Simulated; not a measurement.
# CH7OPSi: trial inputs and their diagnosis

Aim: try 3 inputs for CH7OPSi as typed, read how each ends, and find what has to change.

Program: an electronic-structure code, Gaussian basis. Level of theory: the settings change from run to run. These are calculated values, not measurements.

### Step 1. The molecule

The structure was relaxed beforehand with PBE0-D4 in a triple-zeta def2 set.

11 atoms, charge 0, spin multiplicity 1.

Atoms are counted from 1 here; the program's logs count them from 0.

Bond lengths: O1–C2 1.418 Å, O1–H5 0.962 Å, C2–Si3 1.895 Å, C2–H6 1.100 Å, C2–H7 1.094 Å, Si3–P4 2.259 Å, Si3–H8 1.489 Å, Si3–H9 1.487 Å, P4–H10 1.423 Å, P4–H11 1.422 Å. Angles: C2–O1–H5 108.2°, O1–C2–Si3 113.2°, O1–C2–H6 111.7°, O1–C2–H7 106.4°, Si3–C2–H6 109.9°, Si3–C2–H7 108.9°, H6–C2–H7 106.5°, C2–Si3–P4 112.7°, C2–Si3–H8 109.8°, C2–Si3–H9 110.8°, P4–Si3–H8 107.5°, P4–Si3–H9 106.6°, H8–Si3–H9 109.2°, Si3–P4–H10 94.3°, Si3–P4–H11 94.4°, H10–P4–H11 93.9°.

Geometry (Å):

```xyz
11

O    -1.6191    0.7846   -0.5116
C    -0.5466    1.0933    0.3631
Si    0.4525   -0.4308    0.8843
P     1.1730   -1.6455   -0.8782
H    -1.2596    0.3309   -1.2793
H     0.1242    1.8512   -0.0671
H    -0.9936    1.5449    1.2537
H     1.6525   -0.0057    1.6572
H    -0.3715   -1.3425    1.7214
H    -0.1123   -1.7268   -1.4827
H     1.5659   -0.5106   -1.6402
```

### Step 2. Input 1

The input, in.yaml:

```yaml
crystal:
  periodic: [false, false, false]
  atoms:
    - {symbol: O, position_ang: [-1.619097, 0.784607, -0.511571]}
    - {symbol: C, position_ang: [-0.546645, 1.093336, 0.363131]}
    - {symbol: Si, position_ang: [0.452483, -0.430755, 0.884316]}
    - {symbol: P, position_ang: [1.172977, -1.645512, -0.878155]}
    - {symbol: H, position_ang: [-1.259574, 0.330930, -1.279305]}
    - {symbol: H, position_ang: [0.124227, 1.851169, -0.067055]}
    - {symbol: H, position_ang: [-0.993606, 1.544921, 1.253718]}
    - {symbol: H, position_ang: [1.652519, -0.005728, 1.657165]}
    - {symbol: H, position_ang: [-0.371491, -1.342459, 1.721380]}
    - {symbol: H, position_ang: [-0.112327, -1.726811, -1.482740]}
    - {symbol: H, position_ang: [1.565933, -0.510597, -1.640186]}
basis:
  gaussian: {orbitals: def2-TZVPPP, fitting: {mean_field: cc-pVTZ-jkfit}}
total_charge: -1
magnetization: {spin_polarized: true, initial_magnetization: 1}
hamiltonian: {xc: {name: B2GP-PLYP}}
output: {forces: true}
```

Started as:

```console
$ dft run in.yaml --threads 4 --pin off --events-out ev --progress --plain --max-ram 10444MiB
```

What it wrote:

```text
Error: <dir> can't be read: No such file or directory (os error 2)
```

It took 0.05 s on 4 threads of INTEL XEON PLATINUM 8581C at 2.10GHz, shared host.

What is wrong: Nothing was computed: the input was turned down at the start. The line that matters: «<dir> can't be read: No such file or directory (os error 2)» No basis of that name is known. Fix: choose a basis that the program's library holds for every element. The input also asks for charge -1 and multiplicity 2, not those of the species named; set them back first.

### Step 3. Input 2

The input, in.yaml:

```yaml
crystal:
  periodic: [false, false, false]
  atoms:
    - {symbol: O, position_ang: [-1.619097, 0.784607, -0.511571]}
    - {symbol: C, position_ang: [-0.546645, 1.093336, 0.363131]}
    - {symbol: Si, position_ang: [0.452483, -0.430755, 0.884316]}
    - {symbol: P, position_ang: [1.172977, -1.645512, -0.878155]}
    - {symbol: H, position_ang: [-1.259574, 0.330930, -1.279305]}
    - {symbol: h, position_ang: [0.124227, 1.851169, -0.067055]}
    - {symbol: H, position_ang: [-0.993606, 1.544921, 1.253718]}
    - {symbol: H, position_ang: [1.652519, -0.005728, 1.657165]}
    - {symbol: H, position_ang: [-0.371491, -1.342459, 1.721380]}
    - {symbol: H, position_ang: [-0.112327, -1.726811, -1.482740]}
    - {symbol: H, position_ang: [1.565933, -0.510597, -1.640186]}
basis:
  gaussian: {orbitals: def2-TZVP, fitting: {mean_field: def2-universal-jkfit}}
magnetization: {spin_polarized: true, initial_magnetization: 0}
hamiltonian: {xc: {name: r2SCANh}, dispersion: d3bjatm, pseudopotentials: {relativity: scalar}}
output: {forces: true}
```

Same command.

What it wrote:

```text
Error: YAML parse error: error: line 9 column 16: `h` is not an element symbol (H … Og, case-exact)
  --> <input>:9:16
   |
 7 |     - {symbol: P, position_ang: [1.172977, -1.645512, -0.878155]}
 8 |     - {symbol: H, position_ang: [-1.259574, 0.330930, -1.279305]}
 9 |     - {symbol: h, position_ang: [0.124227, 1.851169, -0.067055]}
   |                ^ `h` is not an element symbol (H … Og, case-exact)
10 |     - {symbol: H, position_ang: [-0.993606, 1.544921, 1.253718]}
11 |     - {symbol: H, position_ang: [1.652519, -0.005728, 1.657165]}
   |
```

Run time: 0.05 s. Hardware: 4 threads of INTEL XEON PLATINUM 8581C at 2.10GHz, shared host.

Diagnosis: Refused before any calculation. An element symbol is wrong. Fix: correct the symbol.

### Step 4. Input 3

The input, in.yaml:

```yaml
crystal:
  periodic: [false, false, false]
  atoms:
    - {symbol: O, position_ang: [-1.619097, 0.784607, -0.511571]}
    - {symbol: C, position_ang: [-0.546645, 1.093336, 0.363131]}
    - {symbol: Si, position_ang: [0.452483, -0.430755, 0.884316]}
    - {symbol: P, position_ang: [1.172977, -1.645512, -0.878155]}
    - {symbol: H, position_ang: [-1.259574, 0.330930, -1.279305]}
    - {symbol: H, position_ang: [0.124227, 1.851169, -0.067055]}
    - {symbol: H, position_ang: [-0.993606, 1.544921, 1.253718]}
    - {symbol: H, position_ang: [1.652519, -0.005728, 1.657165]}
    - {symbol: H, position_ang: [-0.371491, -1.342459, 1.721380]}
    - {symbol: H, position_ang: [-0.112327, -1.726811, -1.482740]}
    - {symbol: H, position_ang: [1.565933, -0.510597, -1.640186]}
basis:
  gaussian: {orbitals: cc-pVTZ-rifit}
hamiltonian: {xc: {name: BLYP}, dispersion: d3bjatm}
output: {forces: true}
```

Launched as before.

What it wrote, shortened:

```text
Functional definition: BLYP
  name "BLYP"
  cite "Becke, Phys. Rev. A 38, 3098 (1988) doi:10.1103/PhysRevA.38.3098"
  cite "Lee, Yang & Parr, Phys. Rev. B 37, 785 (1988) doi:10.1103/PhysRevB.37.785"
[...]
1858 factors; their error is unknown
[...]
mean field -20058.66209333 eV, -737.1422356803 hartree, gradient 3.0e-5 eV, S^2 0.000000; 0 other end points of the search recorded, 0 dependent functions left out
[...]
reference -20058.66235774 eV, -737.1422453974 hartree; 25, 25 occupied and 591, 591 virtual orbitals, 1858 factors
Total energy: -20059.21057349 eV, -737.1623919544 hartree
Atom 0 at    -1.619097     0.784607    -0.511571 Å, force     0.364030    -0.170354     0.685013 eV/Å
Atom 1 at    -0.546645     1.093336     0.363131 Å, force    -0.299731     0.066780    -0.576632 eV/Å
Atom 2 at     0.452483    -0.430755     0.884316 Å, force    -0.325409     0.259915     0.309047 eV/Å
Atom 3 at     1.172977    -1.645512    -0.878155 Å, force     0.136398    -0.188797    -0.263932 eV/Å
Atom 4 at    -1.259574     0.330930    -1.279305 Å, force     0.217675     0.055313    -0.058255 eV/Å
Atom 5 at     0.124227     1.851169    -0.067055 Å, force    -0.049377    -0.054782     0.094031 eV/Å
Atom 6 at    -0.993606     1.544921     1.253718 Å, force     0.057158    -0.053833    -0.099379 eV/Å
Atom 7 at     1.652519    -0.005728     1.657165 Å, force    -0.131055    -0.123016    -0.064398 eV/Å
Atom 8 at    -0.371491    -1.342459     1.721380 Å, force     0.117998     0.129864    -0.094678 eV/Å
Atom 9 at    -0.112327    -1.726811    -1.482740 Å, force    -0.030809     0.069928     0.022907 eV/Å
Atom 10 at     1.565933    -0.510597    -1.640186 Å, force    -0.056877     0.008982     0.046276 eV/Å
Dipole moment:     0.034004     0.130166    -0.140385 e Å
```

Wall time 6 s (4 threads of INTEL XEON PLATINUM 8581C at 2.10GHz, shared host); peak memory 1.7 GiB.

What is wrong: It ended without an error, which proves nothing about the input. The set cc-pVTZ-rifit is made for fitting, not for orbitals. Its energy is that of an unsuitable basis. To mend it, name an orbital basis such as cc-pVTZ, and keep the fitting set for the fitting key.

### Step 5. Summary

```csv
input,level,ended,cause,time
1,B2GP-PLYP/def2-TZVPPP,refused,no basis of that name is known,0.05 s
2,r2SCANh/def2-TZVP,refused,an element symbol is wrong,0.05 s
3,BLYP/cc-pVTZ-rifit,converged,"the set cc-pVTZ-rifit is made for fitting, not for orbitals",6 s
```

In words: 2 refused, 1 converged. A refusal costs next to no computing time. The dangerous case is the input that converges on a wrong geometry, charge, spin, basis or grid: often only a look at the input shows it.

Hardware used for the timed run behind this: 4 threads of Intel Xeon Platinum 8581C. The machine was shared, and the program was a development build.
